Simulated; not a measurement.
# CsCu4: one candidate of a structure search, part 3 of 3

Where does this trial cell of CsCu4 go when cell and atoms are let free?

DFT PBE, scalar-relativistic, plane waves, PAW. The steps go on from the part before.

### 4 Final relaxation

The end of the coarse run is made exact in the group found at a tolerance of 0.06 Å and reduced to its primitive cell.

input.yaml reads:

```yaml
crystal:
  lattice:
    - [5.4722479358, 0.0, 0.0]
    - [0.0, 5.4722479358, 0.0]
    - [0.0, 0.0, 5.4722479358]
  atoms:
    - { symbol: Cs, position: [0.5, 0.5, 0.5] }
    - { symbol: Cu, position: [0.0, 0.5, 0.5] }
    - { symbol: Cu, position: [0.5, 0.5, 0.0] }
    - { symbol: Cu, position: [0.5, 0.0, 0.5] }
    - { symbol: Cu, position: [0.0, 0.0, 0.0] }
basis:
  ecutwfc: 420
kpoints:
  mp_grid: { grid: [8, 8, 8] }
hamiltonian:
  xc: pbe
scf:
  occupations: { method: gaussian, width: 0.1 }
output:
  forces: true
  stress: true
  eigenvalues: true
  write_density: true
  write_potential: true
  elf: true
  volumetric_format: npy
relax:
  adjacent_minimum: "off"
  f_tol: 0.01
  max_steps: 80
  cell: { stress_tol: 0.05 }
```

Launch:

```
$ dft run input.yaml --threads 1 --pin off --max-ram 2048MiB --backend cpu --events-out ev --progress --plain --runs-dir out
```

The log of the run:

```text
Warning: RAYON_NUM_THREADS=1 ignored (pool sized by the plan → 1); use --threads N
Engine: dft, aarch64-unknown-linux-gnu
Pseudopotentials: kind: paw
Pseudopotential: Cs, paw, valence charge 9, recommended cutoff 420 eV (normal), Cs.paw
Pseudopotential: Cu, paw, valence charge 19, recommended cutoff 420 eV (normal), Cu.paw
Functional definition: PBE
  parameter kappa = 0.804
  parameter beta = 0.06672455060314922
  exchange = pbe_x(kappa = kappa, mu = beta*pi^2/3)
  correlation = pbe_c(beta = beta)
Crystal: 5 atoms, lattice volume = 163.869 Å³
Basis set: ecut = 420 eV, 3191 PW (Γ), exchange–correlation on 80×80×80 points (8 copies of the dense FFT grid, shifted against one another)
Bands: 51, of which v1, the nominal top of the filled ones, is band 43 counted from 1 (42 counted from 0)
Symmetry: 48 space group operations
Space group: Pm-3m (ITA 221), of the structure as read, at distance tolerance 5.5e-5 Å
k-points: 35 of 512
Non-local potential: Cs, projectors of the file, l = 0: 3, l = 1: 2, l = 2: 2, l = 3: 2
Non-local potential: Cu, projectors of the file, l = 0: 3, l = 1: 2, l = 2: 3, l = 3: 1
PAW form: soft (Blöchl's): semilocal exchange-correlation on the pseudo side does not see the compensation charge
PAW one-centre angular grid: Cs, 194 points (default); XC on 64 Gauss nodes
PAW one-centre angular grid: Cu, 590 points (default); XC on 64 Gauss nodes
Initial density: superposition of atomic densities (neutral atoms: chi_scale 0, normalization atom), corrected by the library's trained network
Initial wavefunctions: pseudopotential atomic-orbital guess
Functional: x = pbe(κ = 0.804, μ = 0.2195149727645171), c = pbe(β = 0.06672455060314922)
SCF iter   1: F=—  HF=-32161.254561 eV  |F-HF|=—  |Δ(HF+E_count)|=         —  Δρ=5.60e-3  dr2=3.93e-2  ethr=1.77e-3  ⟨swp⟩=7.9  Hψ=7373  notcnv=0  defer=1
preconditioner: auto → LDOS  [metal: Δε(μ)=0.044 eV  Ē_g=5.726 eV  σ=0.100 eV  W_gap=0.23  n_scr=32 (ndim 8)  ℏωp=20.7 eV  f_vac=0.092  D(μ)=3.44/eV (n_scr^D=18)  β→1.0]
SCF iter   2: F=—  HF=-32161.282889 eV  |F-HF|=—  |Δ(HF+E_count)|=   2.83e-2  Δρ=1.26e-2  dr2=1.53e-1  ethr=4.62e-5  ⟨swp⟩=2.2  Hψ=3714  notcnv=0  defer=68
SCF iter   3: F=—  HF=-32161.268649 eV  |F-HF|=—  |Δ(HF+E_count)|=   1.42e-2  Δρ=7.65e-3  dr2=5.88e-2  ethr=4.62e-5  ⟨swp⟩=2.0  Hψ=3432  notcnv=0  defer=68
SCF iter   4: F=—  HF=-32161.255099 eV  |F-HF|=—  |Δ(HF+E_count)|=   1.35e-2  Δρ=1.97e-3  dr2=4.06e-3  ethr=4.62e-5  ⟨swp⟩=2.0  Hψ=2611  notcnv=0  defer=24
SCF iter   5: F=—  HF=-32161.254232 eV  |F-HF|=—  |Δ(HF+E_count)|=   8.66e-4  Δρ=5.50e-4  dr2=3.08e-4  ethr=4.77e-6  ⟨swp⟩=2.0  Hψ=2726  notcnv=0  defer=24
SCF iter   6: F=—  HF=-32161.254185 eV  |F-HF|=—  |Δ(HF+E_count)|=   4.77e-5  Δρ=9.86e-5  dr2=1.33e-5  ethr=3.63e-7  ⟨swp⟩=2.0  Hψ=2549  notcnv=0  defer=24
SCF iter   7: F=—  HF=-32161.254221 eV  |F-HF|=—  |Δ(HF+E_count)|=   3.60e-5  Δρ=4.04e-5  dr2=1.90e-6  ethr=1.57e-8  ⟨swp⟩=2.0  Hψ=2605  notcnv=0  defer=24
SCF iter   8: F=—  HF=-32161.254221 eV  |F-HF|=—  |Δ(HF+E_count)|=   1.47e-7  Δρ=1.33e-5  dr2=1.99e-7  ethr=2.23e-9  ⟨swp⟩=2.0  Hψ=1981  notcnv=0  defer=24
SCF iter   9: F=-32161.254221 eV  HF=-32161.254221 eV  |F-HF|=4.87e-10  |Δ(HF+E_count)|=   2.34e-8  Δρ=1.15e-6  dr2=1.54e-9  ethr=1.18e-10  ⟨swp⟩=13.2  Hψ=11413  notcnv=0
SCF 1 converged in 9 iterations: F = -32161.254221 eV  dr2 = 1.54e-9
relax step   1: F+E_penalty+E_count = -32161.25422064 eV  Δ(F+E_penalty+E_count) = +0.000e0 eV  max|allowed force component| = 1.040e-28 eV/Å  Δτ_max = 0.0000 Å  P = -0.190 GPa  Ω = 163.869 Å³  (9 SCF iters, dr2 threshold 1.00e-7 eV, accepted)
Crystal: 5 atoms, lattice volume = 163.097 Å³
Initial density: handed on by an earlier stage of this run
Initial wavefunctions: those handed on with the density
iter 1 solved again at ethr=4.66e-7 eV; its pass at ethr=3.10e-3 eV (dr2=3.96e-4 eV) is discarded
SCF iter   1: F=—  HF=-32161.255284 eV  |F-HF|=—  |Δ(HF+E_count)|=         —  Δρ=6.82e-4  dr2=6.13e-4  ethr=4.66e-7  ⟨swp⟩=2.2  Hψ=7165  notcnv=0
preconditioner: auto → LDOS  [metal: Δε(μ)=0.055 eV  Ē_g=5.694 eV  σ=0.100 eV  W_gap=0.28  n_scr=32 (ndim 8)  ℏωp=20.8 eV  f_vac=0.101  D(μ)=3.48/eV (n_scr^D=18)  β→1.0]
SCF iter   2: F=—  HF=-32161.255916 eV  |F-HF|=—  |Δ(HF+E_count)|=   6.32e-4  Δρ=1.90e-3  dr2=3.50e-3  ethr=4.66e-7  ⟨swp⟩=2.6  Hψ=3312  notcnv=0  recentre
SCF iter   3: F=—  HF=-32161.255193 eV  |F-HF|=—  |Δ(HF+E_count)|=   7.22e-4  Δρ=2.37e-4  dr2=7.13e-5  ethr=4.66e-7  ⟨swp⟩=2.2  Hψ=3283  notcnv=0
SCF iter   4: F=—  HF=-32161.255219 eV  |F-HF|=—  |Δ(HF+E_count)|=   2.59e-5  Δρ=6.53e-5  dr2=5.04e-6  ethr=8.38e-8  ⟨swp⟩=2.0  Hψ=2317  notcnv=0
SCF iter   5: F=—  HF=-32161.255220 eV  |F-HF|=—  |Δ(HF+E_count)|=   1.95e-7  Δρ=2.31e-5  dr2=3.98e-7  ethr=5.93e-9  ⟨swp⟩=2.0  Hψ=2008  notcnv=0
SCF iter   6: F=-32161.255220 eV  HF=-32161.255220 eV  |F-HF|=2.98e-9  |Δ(HF+E_count)|=   3.98e-7  Δρ=3.00e-6  dr2=1.27e-8  ethr=1.06e-10  ⟨swp⟩=9.3  Hψ=11694  notcnv=0
SCF 2 converged in 6 iterations: F = -32161.255220 eV  dr2 = 1.27e-8
relax step   2: F+E_penalty+E_count = -32161.25521994 eV  Δ(F+E_penalty+E_count) = -9.993e-4 eV  max|allowed force component| = 2.954e-29 eV/Å  Δτ_max = 0.0000 Å  P = -0.153 GPa  Ω = 163.097 Å³  energy of the carried Pulay correction = +1.737e-4 eV  (6 SCF iters, dr2 threshold 8.99e-8 eV, accepted)
Crystal: 5 atoms, lattice volume = 159.988 Å³
Basis set: ecut = 420 eV, 3119 PW (Γ), exchange–correlation on 80×80×80 points (8 copies of the dense FFT grid, shifted against one another)
iter 1 solved again at ethr=1.15e-5 eV; its pass at ethr=3.10e-3 eV (dr2=9.74e-3 eV) is discarded
SCF iter   1: F=—  HF=-32161.259129 eV  |F-HF|=—  |Δ(HF+E_count)|=         —  Δρ=2.82e-3  dr2=1.03e-2  ethr=1.15e-5  ⟨swp⟩=1.0  Hψ=7533  notcnv=0
preconditioner: auto → LDOS  [metal: Δε(μ)=0.044 eV  Ē_g=6.461 eV  σ=0.100 eV  W_gap=0.23  n_scr=32 (ndim 8)  ℏωp=21.4 eV  f_vac=0.095  D(μ)=3.42/eV (n_scr^D=18)  β→1.0]
SCF iter   2: F=—  HF=-32161.269231 eV  |F-HF|=—  |Δ(HF+E_count)|=   1.01e-2  Δρ=7.63e-3  dr2=5.52e-2  ethr=1.15e-5  ⟨swp⟩=2.1  Hψ=3475  notcnv=0  recentre
SCF iter   3: F=—  HF=-32161.257514 eV  |F-HF|=—  |Δ(HF+E_count)|=   1.17e-2  Δρ=9.80e-4  dr2=1.18e-3  ethr=1.15e-5  ⟨swp⟩=2.0  Hψ=3430  notcnv=0  defer=4
SCF iter   4: F=—  HF=-32161.257296 eV  |F-HF|=—  |Δ(HF+E_count)|=   2.18e-4  Δρ=2.86e-4  dr2=9.47e-5  ethr=1.39e-6  ⟨swp⟩=2.0  Hψ=2541  notcnv=0  defer=4
SCF iter   5: F=—  HF=-32161.257329 eV  |F-HF|=—  |Δ(HF+E_count)|=   3.27e-5  Δρ=9.71e-5  dr2=6.76e-6  ethr=1.11e-7  ⟨swp⟩=2.0  Hψ=1936  notcnv=0  defer=4
SCF iter   6: F=—  HF=-32161.257342 eV  |F-HF|=—  |Δ(HF+E_count)|=   1.32e-5  Δρ=1.09e-5  dr2=2.09e-7  ethr=7.95e-9  ⟨swp⟩=2.0  Hψ=2608  notcnv=0  defer=4
SCF iter   7: F=-32161.257342 eV  HF=-32161.257342 eV  |F-HF|=5.99e-8  |Δ(HF+E_count)|=   7.13e-8  Δρ=6.71e-6  dr2=5.29e-8  ethr=6.85e-11  ⟨swp⟩=10.8  Hψ=11039  notcnv=0
SCF 3 converged in 7 iterations: F = -32161.257342 eV  dr2 = 5.29e-8
relax step   3: F+E_penalty+E_count = -32161.25734211 eV  Δ(F+E_penalty+E_count) = -2.122e-3 eV  max|allowed force component| = 5.569e-29 eV/Å  Δτ_max = 0.0000 Å  P = +0.011 GPa  Ω = 159.988 Å³  energy of the carried Pulay correction = +8.812e-4 eV  (7 SCF iters, dr2 threshold 5.83e-8 eV, accepted)
Initial wavefunctions: pseudopotential atomic-orbital guess (no wavefunctions were taken with the density)
iter 1 solved again at ethr=2.93e-6 eV; its pass at ethr=3.10e-3 eV (dr2=2.49e-3 eV) is discarded
SCF iter   1: F=—  HF=-32161.256370 eV  |F-HF|=—  |Δ(HF+E_count)|=         —  Δρ=4.27e-5  dr2=3.75e-7  ethr=2.93e-6  ⟨swp⟩=3.0  Hψ=10422  notcnv=0
eigensolver tolerance schedule: the retry pair's looser diagonalisation over-reported the residual by 6635.37 of it (diagonalisation noise at an unbounded share of the residual, at the tolerance the schedule requests for it); recorded, not acted on — ethr = c·dr2/N_el stays at c = 1.0e-1
preconditioner: auto → LDOS  [metal: Δε(μ)=0.044 eV  Ē_g=6.492 eV  σ=0.100 eV  W_gap=0.23  n_scr=32 (ndim 8)  ℏωp=21.4 eV  f_vac=0.095  D(μ)=3.34/eV (n_scr^D=18)  β→1.0]
SCF iter   2: F=—  HF=-32161.256403 eV  |F-HF|=—  |Δ(HF+E_count)|=   3.29e-5  Δρ=1.48e-4  dr2=2.08e-5  ethr=4.42e-10  ⟨swp⟩=3.1  Hψ=4172  notcnv=0
SCF iter   3: F=—  HF=-32161.256400 eV  |F-HF|=—  |Δ(HF+E_count)|=   3.41e-6  Δρ=8.61e-5  dr2=7.75e-6  ethr=4.42e-10  ⟨swp⟩=3.0  Hψ=3874  notcnv=0
SCF iter   4: F=—  HF=-32161.256399 eV  |F-HF|=—  |Δ(HF+E_count)|=   1.44e-6  Δρ=1.34e-5  dr2=1.39e-7  ethr=4.42e-10  ⟨swp⟩=2.9  Hψ=3423  notcnv=0
SCF iter   5: F=—  HF=-32161.256399 eV  |F-HF|=—  |Δ(HF+E_count)|=   2.81e-8  Δρ=6.86e-6  dr2=5.78e-8  ethr=1.64e-10  ⟨swp⟩=2.0  Hψ=3163  notcnv=0
SCF iter   6: F=—  HF=-32161.256399 eV  |F-HF|=—  |Δ(HF+E_count)|=   2.27e-9  Δρ=3.43e-6  dr2=1.54e-8  ethr=6.80e-11  ⟨swp⟩=2.0  Hψ=1921  notcnv=0
SCF iter   7: F=—  HF=-32161.256399 eV  |F-HF|=—  |Δ(HF+E_count)|=   1.14e-9  Δρ=8.88e-7  dr2=1.02e-9  ethr=1.81e-11  ⟨swp⟩=2.0  Hψ=1970  notcnv=0
SCF iter   8: F=-32161.256399 eV  HF=-32161.256399 eV  |F-HF|=2.18e-11  |Δ(HF+E_count)|=  7.28e-11  Δρ=1.08e-7  dr2=1.43e-11  ethr=1.00e-12  ⟨swp⟩=5.1  Hψ=8446  notcnv=0
SCF 4 converged in 8 iterations: F = -32161.256399 eV  dr2 = 1.43e-11
relax step   4: F+E_penalty+E_count = -32161.25639851 eV  Δ(F+E_penalty+E_count) = +9.436e-4 eV  max|allowed force component| = 8.257e-29 eV/Å  Δτ_max = 0.0000 Å  P = +0.017 GPa  Ω = 159.988 Å³  stress off target by 1.65e-2 GPa  SCF on the basis re-selected at this cell (its energy is not comparable with the rows above)  (8 SCF iters)
basis re-selected at this cell: Δ(F+E_penalty+E_count) = +9.436e-4 eV, ΔP = +0.006 GPa vs the last step (what re-selecting the basis moved, of the pressure what is left beyond the Pulay correction that the steps carried, after the strain that the cell walked since its last selection, with what the two solves' SCF thresholds leave and, on support functions, any second-order correction that the steps lacked; it is no measure of the basis error at this ecutwfc). This SCF's stress stands 1.65e-2 GPa from its target on what of the cell is left free (relax.cell.stress_tol is 5.00e-2 GPa) and its largest allowed force component is 8.26e-29 eV/Å (relax.f_tol is 1.00e-2 eV/Å): within both
SCF converged after 8 iterations
Free energy (F): -32161.256399 eV
Harris-Foulkes:  -32161.256399 eV  (|F-HF|=2.18e-11)
Internal energy: -32161.239689 eV  (E = F + TS)
E sigma→0 (E₀):  -32161.248044 eV
Entropy (-TS):   -0.016710 eV (-3.342 meV/atom)
Fermi energy:    4.954901 eV
--- Per-component energies (eV) ---
  E_band       = -2297.212111
  E_kinetic    = 1344.923398
  E_local      = -23774.891355  (includes V_loc(G=0)·N_el)
  E_nonlocal   = 1646.652665
  E_hartree    = 10489.862952
  E_xc         = -517.575114
  E_vxc        = -568.437644  (∫ρ·V_xc dr)
  E_paw        = -11770.629022  (= ΣΔE_a)
  E_vpaw       = -1925.186480  (= ΣTr[D̂ρ^β])
  E_aug_tail   = 0.001155  (compensation charges beyond the density's cutoff)
  E_ewald      = -9579.584367
  E_smearing   = -0.016710  (= −TS)
  E_closure    = -0.000000  (closes the sum)
  Σ components = -32161.256399   (vs F -32161.256399, Δ=0.00e0)
--- Forces (eV/Å), atoms counted from 1 ---
  atom   1  Cs     0.00000000     0.00000000     0.00000000
  atom   2  Cu     0.00000000     0.00000000    -0.00000000
  atom   3  Cu     0.00000000    -0.00000000     0.00000000
  atom   4  Cu     0.00000000    -0.00000000    -0.00000000
  atom   5  Cu     0.00000000     0.00000000    -0.00000000
  max |Σ_I F_I| component: 1.77e-28 eV/Å
--- Stress (GPa, compression-positive) ---
        0.016519       0.000000      -0.000000
        0.000000       0.016519       0.000000
       -0.000000       0.000000       0.016519
  P = ⅓ Tr σ = 0.0165 GPa (0.165 kbar)
--- Band table (eV; the first three rows and the last of 35) ---
  k-point 0: bands = ["-106.6845", "-106.6845", "-106.6844", "-105.7675", "-64.2622", "-64.2622", "-64.2622", "-64.0149", "-64.0149", "-64.0149", "-64.0149", "-64.0149", "-64.0149", "-63.1877", "-63.1877", "-63.1877", "-17.4132", "-4.5369", "-4.5369", "-4.5369", "1.6285", "2.4388", "2.4388", "2.5722", "2.5722", "2.5722", "3.0215", "3.0364", "3.0364", "3.1235", "3.1235", "3.1235", "3.2269", "3.2269", "3.2269", "3.3716", "3.9296", "3.9296", "4.0288", "4.0288", "4.0288", "4.8122", "4.8122", "6.8170", "7.5976", "7.5976", "7.5976", "10.3508", "10.3508", "10.3508", "10.3761"]
  k-point 1: bands = ["-106.6845", "-106.6845", "-106.6845", "-105.7675", "-64.2622", "-64.2622", "-64.2622", "-64.0149", "-64.0149", "-64.0149", "-64.0149", "-64.0149", "-64.0149", "-63.1877", "-63.1877", "-63.1877", "-17.4110", "-4.5957", "-4.5376", "-4.5376", "1.7273", "2.4423", "2.5364", "2.5753", "2.5961", "2.5961", "3.0315", "3.0525", "3.0529", "3.1132", "3.1132", "3.1235", "3.2245", "3.2275", "3.2275", "3.3650", "3.9295", "3.9361", "4.0205", "4.0205", "4.0285", "4.7584", "4.8072", "6.4058", "7.5888", "7.5888", "8.1753", "9.7086", "9.7086", "10.0246", "10.3901"]
  k-point 2: bands = ["-106.6845", "-106.6845", "-106.6844", "-105.7675", "-64.2622", "-64.2622", "-64.2622", "-64.0149", "-64.0149", "-64.0149", "-64.0149", "-64.0149", "-64.0149", "-63.1877", "-63.1877", "-63.1877", "-17.4058", "-4.7308", "-4.5392", "-4.5392", "1.9815", "2.4505", "2.5827", "2.6600", "2.6600", "2.7200", "3.0165", "3.0824", "3.0824", "3.0972", "3.1236", "3.1639", "3.2188", "3.2294", "3.2294", "3.3452", "3.9315", "3.9532", "4.0007", "4.0007", "4.0278", "4.5197", "4.7941", "6.2162", "7.5330", "7.5330", "8.9402", "9.3682", "9.3682", "9.4848", "10.4253"]
  k-point 34: bands = ["-106.6845", "-106.6845", "-106.6845", "-105.7675", "-64.2624", "-64.2620", "-64.2620", "-64.0150", "-64.0150", "-64.0150", "-64.0148", "-64.0148", "-64.0148", "-63.1877", "-63.1877", "-63.1877", "-17.3686", "-4.9041", "-4.9041", "-4.9041", "2.8160", "2.8160", "2.8160", "2.9001", "2.9345", "2.9345", "2.9345", "3.2833", "3.2833", "3.2969", "3.2969", "3.2969", "3.3246", "3.3246", "3.3246", "3.9772", "3.9772", "3.9772", "4.0330", "4.0330", "5.1884", "5.1884", "5.1884", "5.2321", "6.1913", "6.1913", "6.1913", "8.0771", "8.3667", "8.3667", "11.6005"]
--- Relaxed structure (3 steps of the walk, 3 accepted, 1 SCFs on fresh bases) ---
  F+E_penalty+E_count = -32161.25639851 eV   max|allowed force component| = 8.257e-29 eV/Å   (the final SCF, on the basis selected at the relaxed cell)
  cell:  # Å, volume = 159.9880 Å³
    - [5.4286993884407915, -3.209883240645393e-35, 3.6913657267422018e-34]
    - [-3.209883240645393e-35, 5.4286993884407915, 1.6049416203226965e-35]
    - [3.6913657267422018e-34, 1.6049416203226965e-35, 5.4286993884407915]
  atoms:
    - { symbol: Cs, position: [0.49999999999999994, 0.49999999999999994, 0.49999999999999994] }
    - { symbol: Cu, position: [3.6660930430601515e-38, 0.49999999999999994, 0.49999999999999994] }
    - { symbol: Cu, position: [0.49999999999999994, 0.49999999999999994, 4.5826161861199725e-39] }
    - { symbol: Cu, position: [0.49999999999999994, 1.8330464853330738e-38, 0.49999999999999994] }
    - { symbol: Cu, position: [3.666093495457089e-38, -5.040877822662528e-38, -8.706971039586183e-38] }
```

Run time: 86 s. Hardware: 1 thread of Arm Neoverse V1, shared host; peak memory 0.54 GiB.

The steps of the relaxation:

| step | E - E(step 1) (eV/cell) | largest force component (eV/Å) | pressure (GPa) | volume (Å³) |
| --- | --- | --- | --- | --- |
| 1 | 0.0000 | 0.0000 | -0.19 | 163.87 |
| 2 | -0.0010 | 0.0000 | -0.15 | 163.10 |
| 3 | -0.0031 | 0.0000 | 0.01 | 159.99 |
| 4 | -0.0022 | 0.0000 | 0.02 | 159.99 |

Step 1 is the start. Step 4 repeats the geometry before it on a plane-wave basis chosen anew for that cell, so its energy need not be comparable with the rows above.

|  | before | after | change |
| --- | --- | --- | --- |
| a (Å) | 5.472 | 5.429 | -0.8 % |
| b (Å) | 5.472 | 5.429 | -0.8 % |
| c (Å) | 5.472 | 5.429 | -0.8 % |
| volume (Å³/atom) | 32.77 | 32.00 | -2.4 % |
| shortest distance (Å) | 2.736 | 2.714 | -0.8 % |
| space group (0.01 Å) | Pm-3m | Pm-3m | same |

The run keeps the 48 symmetry operations of the start, so it could not have lowered the symmetry.

Density in a lattice plane of the grid's cell (edges 5.43 and 5.43 Å, at 0.500 of the third edge), which holds Cs and Cu.

Ten even steps from '0' (-0.06 e/Å³) to '9' (70.50 e/Å³):
```
000000000013531000000000
000000000000100000000000
000000000000000000000000
000000000000000000000000
000000000000000000000000
000000000000000000000000
000000000000000000000000
100000000000000000000000
531000000000000000000013
961000000000000000000016
531000000000000000000013
100000000000000000000000
000000000000000000000000
000000000000000000000000
000000000000000000000000
000000000000000000000000
000000000000000000000000
000000000000100000000000
000000000013531000000000
000000000016961000000000
```
Columns run along the first of these edges and rows up along the second, over one cell in 24 and 20 even steps from the bottom left corner. Atoms in the plane (fractional): Cs at (0.50, 0.50), Cu at (0.00, 0.50), Cu at (0.50, 0.00).

ELF in the same plane.

Values, 12 rows by 12 columns:
```
0.07 0.07 0.11 0.18 0.17 0.25 0.45 0.25 0.17 0.18 0.11 0.07
0.13 0.11 0.08 0.12 0.17 0.17 0.17 0.17 0.17 0.12 0.08 0.11
0.18 0.18 0.12 0.07 0.15 0.30 0.37 0.30 0.15 0.07 0.12 0.18
0.18 0.17 0.17 0.15 0.54 0.82 0.86 0.82 0.54 0.15 0.17 0.17
0.46 0.25 0.17 0.30 0.82 0.71 0.36 0.71 0.82 0.30 0.17 0.25
0.93 0.45 0.17 0.37 0.86 0.36 0.03 0.36 0.86 0.37 0.17 0.45
0.46 0.25 0.17 0.30 0.82 0.71 0.36 0.71 0.82 0.30 0.17 0.25
0.18 0.17 0.17 0.15 0.54 0.82 0.86 0.82 0.54 0.15 0.17 0.17
0.18 0.18 0.12 0.07 0.15 0.30 0.37 0.30 0.15 0.07 0.12 0.18
0.13 0.11 0.08 0.12 0.17 0.17 0.17 0.17 0.17 0.12 0.08 0.11
0.07 0.07 0.11 0.18 0.17 0.25 0.45 0.25 0.17 0.18 0.11 0.07
0.05 0.07 0.13 0.18 0.18 0.46 0.93 0.46 0.18 0.18 0.13 0.07
```
Columns run along the first of these edges and rows up along the second, over one cell in 12 and 12 even steps from the bottom left corner. Atoms in the plane (fractional): Cs at (0.50, 0.50), Cu at (0.00, 0.50), Cu at (0.50, 0.00).

Both are smooth fields of the valence electrons: close to the nuclei they are not physical.

### 5 Outcome

The summary covers parts 1 to 3. Changes of volume or cell count from the first structure of part 1.

| quantity | value |
| --- | --- |
| symmetry at the end (tolerance 0.05 Å) | space group Pm-3m (No. 221) |
| conventional cell | a = 5.429 Å, b = 5.429 Å, c = 5.429 Å, α = 90.00°, β = 90.00°, γ = 90.00° |
| volume | 32.00 Å³/atom |
| energy over the elements | +2.04 eV/atom |
| gap on the mesh | none (metal) |

What this shows: The space group Pm-3m (No. 221) is kept, and the volume per atom grows by 73.6 % from the first guess. With a positive formation energy it can't be a ground state. No finished test with a distortion of lower symmetry is shown, so the end may be a saddle point.
